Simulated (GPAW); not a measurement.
# MoRu (P-6m2) in GPAW: equation of state

How stiff is MoRu in PBEsol, and what volume does it want? The cell is scaled to several volumes.

Everything below comes from runs of GPAW 26.7.0. Logs are shortened: lines on timing, memory, paths and dates and some standing lists are left out, and cuts for length are marked. The log counts tension as positive stress, the text compression.

## (1) Starting point

It takes space group P-6m2 (No. 187, hexagonal). Conventional cell: a = 2.777 Å, b = 2.777 Å, c = 4.464 Å, α = 90.00°, β = 90.00°, γ = 120.00°. Ru (site symmetry -6m2) is surrounded by 6 Mo at 2.75 Å and 6 Ru at 2.78 Å. Mo (site symmetry -6m2) is surrounded by 6 Ru at 2.75 Å and 6 Mo at 2.78 Å.

The cell comes from a database or a generator and needn't be the stable form of this composition.

## (2) Equation of state, PBEsol

File run.py:

```python
from ase import Atoms
from ase.eos import EquationOfState
from ase.io import Trajectory
from ase.units import GPa
from gpaw import GPAW, PW, setup_paths

setup_paths.insert(0, '.')

atoms = Atoms(['Ru', 'Mo'],
              cell=[[2.777414796, 0.0, 0.0],
                    [-1.388707398, 2.4053117702, 0.0],
                    [0.0, 0.0, 4.463707]],
              scaled_positions=[[0.3333333333, 0.6666666667, 0.5],
                                [0.6666666667, 0.3333333333, 0.0]],
              pbc=True)

traj = Trajectory('eos.traj', 'w')
volumes, energies = [], []
for x in [0.94, 0.96, 0.98, 1.0, 1.02, 1.04, 1.06]:
    a = atoms.copy()
    a.set_cell(atoms.cell * x**(1 / 3), scale_atoms=True)
    calc = GPAW(mode=PW(600),
                xc='PBEsol',
                kpts={'size': (11, 11, 6), 'gamma': True},
                occupations={'name': 'fermi-dirac', 'width': 0.05},
                nbands=28,
                convergence={'density': 1e-05, 'energy': 1e-05},
                maxiter=150,
                txt=f'eos-{x:.2f}.txt')
    a.calc = calc
    energies.append(a.get_potential_energy(force_consistent=True))
    volumes.append(a.get_volume())
    p = -a.get_stress()[:3].mean() / GPa
    calc.write(f'eos-{x:.2f}.gpw')
    traj.write(a)
    print(f'{x:.2f} {volumes[-1]:10.4f} A^3 {energies[-1]:14.6f} eV {p:9.3f} GPa', flush=True)

v0, e0, B = EquationOfState(volumes, energies, eos='birchmurnaghan').fit()
print(f'V0 = {v0:.4f} A^3, E0 = {e0:.6f} eV, B0 = {B / GPa:.2f} GPa')
```

Potentials or basis: PAW data sets generated in the run's folder for this functional, pw.

Command:

```sh
$ gpaw-setup -f PBEsol Mo Ru
$ OMP_NUM_THREADS=1 python run.py
```

Output:

```text
__  _  _
 | _ |_)|_||  |
 |__||  | ||/\| - 26.7.0

Input parameters:
  mode=PW(ecut=600.0),
  convergence={'density': 1e-05, 'energy': 1e-05},
  kpts=MonkhorstPack(size=(11, 11, 6), gamma=True),
  maxiter=150,
  nbands=28,
  occupations=Occupations(name='fermi-dirac', width=0.05),
  xc=XC(name='PBEsol')

Diagonalizing LCAO Hamiltonian
Converting LCAO to pw mode

        Ru

          Mo

Atoms  # Å, Bohr magnetons
|   | symbol |         x |        y |        z |    initial magnetic moments |
|---|--------|-----------|----------|----------|-----------------------------|
| 0 |     Ru | -0.000000 | 1.570807 | 2.186293 | ( 0.0000,  0.0000,  0.0000) |
| 1 |     Mo |  1.360358 | 0.785403 | 0.000000 | ( 0.0000,  0.0000,  0.0000) |

Unit cell  # Å
| periodic |         x |        y |        z |  lengths |     angles |
|----------|-----------|----------|----------|----------|------------|
|      yes |  2.720717 | 0.000000 | 0.000000 | 2.720717 |  90.000000 |
|      yes | -1.360358 | 2.356210 | 0.000000 | 2.720717 |  90.000000 |
|      yes |  0.000000 | 0.000000 | 4.372585 | 4.372585 | 120.000000 |

Number of symmetries: 12
Symmetry operations  # r_c * U_cc + t_c -> r_c
|    | kind |            matrix            |
|----|------|------------------------------|
|  0 |  σ   |  1, 1, 0,  0,-1, 0,  0, 0, 1 |
|  1 |  C2  |  1, 1, 0,  0,-1, 0,  0, 0,-1 |
|  2 |  E   |  1, 0, 0,  0, 1, 0,  0, 0, 1 |
|  3 |  σ   |  1, 0, 0,  0, 1, 0,  0, 0,-1 |
|  4 |  C3  |  0, 1, 0, -1,-1, 0,  0, 0, 1 |
|  5 |  S3  |  0, 1, 0, -1,-1, 0,  0, 0,-1 |
|  6 |  σ   |  0,-1, 0, -1, 0, 0,  0, 0, 1 |
|  7 |  C2  |  0,-1, 0, -1, 0, 0,  0, 0,-1 |
|  8 |  σ   | -1, 0, 0,  1, 1, 0,  0, 0, 1 |
|  9 |  C2  | -1, 0, 0,  1, 1, 0,  0, 0,-1 |
| 10 |  C3  | -1,-1, 0,  1, 0, 0,  0, 0, 1 |
| 11 |  S3  | -1,-1, 0,  1, 0, 0,  0, 0,-1 |

BZ-sampling:
  Number of BZ points: 726
  Number of IBZ points: 64

  Monkhorst-Pack size: [11, 11, 6]
  Monkhorst-Pack shift: [0.0, 0.0, 0.08333333333333333]

K-points  # in reciprocal-cell coordinates
|     |                                coordinates |     weight |
|-----|--------------------------------------------|------------|
|   0 | (  0.00000000,   0.00000000,   0.00000000) | 0.00137741 |
|   1 | (  0.00000000,   0.00000000,   0.16666667) | 0.00275482 |
|   2 | (  0.00000000,   0.00000000,   0.33333333) | 0.00275482 |
|   3 | (  0.00000000,   0.00000000,   0.50000000) | 0.00137741 |
|   4 | (  0.09090909,   0.00000000,   0.00000000) | 0.00826446 |
|   5 | (  0.09090909,   0.00000000,   0.16666667) | 0.01652893 |
|   6 | (  0.09090909,   0.00000000,   0.33333333) | 0.01652893 |
|   7 | (  0.09090909,   0.00000000,   0.50000000) | 0.00826446 |
|   8 | (  0.18181818,  -0.09090909,   0.00000000) | 0.00826446 |
|   9 | (  0.18181818,  -0.09090909,   0.16666667) | 0.01652893 |
| ... |                                            |            |
|  63 | (  0.45454545,   0.45454545,   0.50000000) | 0.00826446 |

Plane wave coefficients: 966
Cutoff: 600.0 eV

Spin-components: 1 (collinear spins)
Bands:           28
Projectors:      12
Spin-degeneracy: 2
Datatype:        complex128

Parallelization:
  kpt:    1
  domain: 1
  band:   1

Density:
  Valence electrons: 30.0
  Components: 1
  Grid points: [16 16 25]
  Charge: 0.0  # |e|

Potential:
  Grid points: [16 16 25]

species:
  Ru:
    name:    Ruthenium
    Z:       44.0
    valence: 16
    core:    28
    charge:  0.0  # [|e|]
    compensation charges:
      type: gauss
      rc: 0.39  # [Å]
      lmax: 2
    cutoffs:
      filter: 2.16  # [Å]
      core: 1.30  # [Å]
    projectors
    | kind |    occ | energy [eV] | rcut [Å] |
    |------|--------|-------------|----------|
    |   4s |  2.000 |     -76.260 |    1.281 |
    |   5s |  1.000 |      -4.265 |    1.281 |
    |   4p |  6.000 |     -46.387 |    1.286 |
    |   5p |  0.000 |      -0.866 |    1.286 |
    |   4d |  7.000 |      -5.218 |    1.254 |
    |    d |        |      21.994 |    1.254 |

    Using partial waves for Ru as LCAO basis

  Mo:
    name:    Molybdenum
    Z:       42.0
    valence: 14
    core:    28
    charge:  0.0  # [|e|]
    compensation charges:
      type: gauss
      rc: 0.38  # [Å]
      lmax: 2
    cutoffs:
      filter: 2.16  # [Å]
      core: 1.42  # [Å]
    projectors
    | kind |    occ | energy [eV] | rcut [Å] |
    |------|--------|-------------|----------|
    |   4s |  2.000 |     -64.262 |    1.238 |
    |   5s |  1.000 |      -4.116 |    1.238 |
    |   4p |  6.000 |     -38.461 |    1.296 |
    |   5p |  0.000 |      -1.012 |    1.296 |
    |   4d |  5.000 |      -3.770 |    1.296 |
    |    d |        |      23.442 |    1.296 |

    Using partial waves for Mo as LCAO basis

Reference energy: -233256.749980  # eV

eigensolver:
  PPCG
  Converge bands: occupied
  niter=2

density mixing:
  MSR1-Mixer
  Pratt-step length: 0.05
  Maximum mixing coefficient: 0.75
  Old densities: 10
  SVD Regularization: 0.005
  Good broyden scale: 1.0
  Trust region scale: 1.0
  Backstep threshold: 4.0
  History deletion threshold: 6.0
  Fourier metric: weight=20.0, sigma=0.015

occupation numbers:
  Fermi-Dirac:
    width: 0.0500  # eV

poisson solver:
  ecut: 4800.0  # eV

xc functional:
  name: PBEsol with 2 nearest neighbor stencil

convergence criteria:
- Maximum integral of absolute [dens]ity change: 1e-05 electrons / valence electron
- Maximum [total energy] change in last 3 cyles: 1e-05 eV / valence electron
- Maximum integral of absolute [eigenst]ate change: 4e-08 eV^2 / valence electron
maximum number of iterations: 150

SCF iterations
|iter     | |      energy | eigst |  dens |
|---------|-|-------------|-------|-------|
|iter:   1| |  -24.012730 | +0.35 |       |
|iter:   2| |  -23.678340 | -2.28 | -1.05 |
|iter:   3| |  -23.582410 | -1.38 | -1.10 |
|iter:   4| |  -22.614070 | -1.92 | -1.07 |
|iter:   5| |  -22.358230 | -2.88 | -1.45 |
|iter:   6| |  -22.351774 | -3.83 | -2.07 |
|iter:   7| |  -22.350747 | -4.11 | -2.35 |
|iter:   8| |  -22.350775 | -5.44 | -3.09 |
|iter:   9| |  -22.350754c| -6.39 | -3.31 |
|iter:  10| |  -22.350758c| -7.64c| -4.08 |
|iter:  11| |  -22.350758c| -8.38c| -4.61 |
|iter:  12| |  -22.350758c| -9.04c| -5.40c|

Converged in 12 steps
Energy contributions relative to reference atoms: (reference = -233256.749980)

Energy contributions:
  Kinetic:         -11.787229
  Coulomb:           4.246204
  Zero:             -0.503175
  External:          0.000000
  Xc:              -14.296999
  Entropy:          -0.019120
  Spinorbit:         0.000000
  ----------------------------
  Free energy:     -22.360318
  Extrapolated:    -22.350758

dipole moment: (0.264889, -0.152933, -16.378914)  # |e|*Ang

Fermi level: 13.635
Eigenvalues  # (at kpt = [0.000, 0.000, 0.000])
| band index |      eig [eV] | occ [0-2] |
|------------|---------------|-----------|
|          0 |       -58.784 |     2.000 |
|        ... |               |           |
|          9 |         8.187 |     2.000 |
|         10 |        11.693 |     2.000 |
|         11 |        11.693 |     2.000 |
|         12 |        12.155 |     2.000 |
|         13 |        13.265 |     1.999 |
|         14 |        13.265 |     1.999 |
[... 8 lines left out ...]
|         23 |        31.706 |     0.000 |
|         24 |        36.505 |     0.000 |
|        ... |               |           |
|         27 |        37.029 |     0.000 |

No gap
No difference between direct/indirect transitions

Stress tensor  # eV/Ang^3
|         x |         y |         z |
|-----------|-----------|-----------|
| -0.040944 | -0.000000 |  0.000000 |
| -0.000000 | -0.040944 |  0.000000 |
|  0.000000 |  0.000000 | -0.025555 |

# Writing to eos-0.94.gpw (mode='')
```

It took 1.7 min on 1 thread of AMD EPYC 9R45 (Zen 5), shared host; peak memory 0.26 GiB.

Results:

```yaml
Equilibrium_volume: 14.28 Å³/atom
Bulk_modulus_at_fixed_shape_and_positions: 300 GPa
Pressure_derivative_of_the_bulk_modulus: 4.5
```

Energy against volume, from the lowest point:
```
volume (Å³/atom)  energy (meV/atom)
          14.015               4.85
          14.314               0.00
          14.612               6.66
          14.910              23.60
          15.208              49.71
          15.506              84.00
          15.805             125.55
```

Caveat: the cell was scaled at fixed shape and fractional positions, which overstates the stiffness of a crystal with free parameters, most of all of layers and chains.
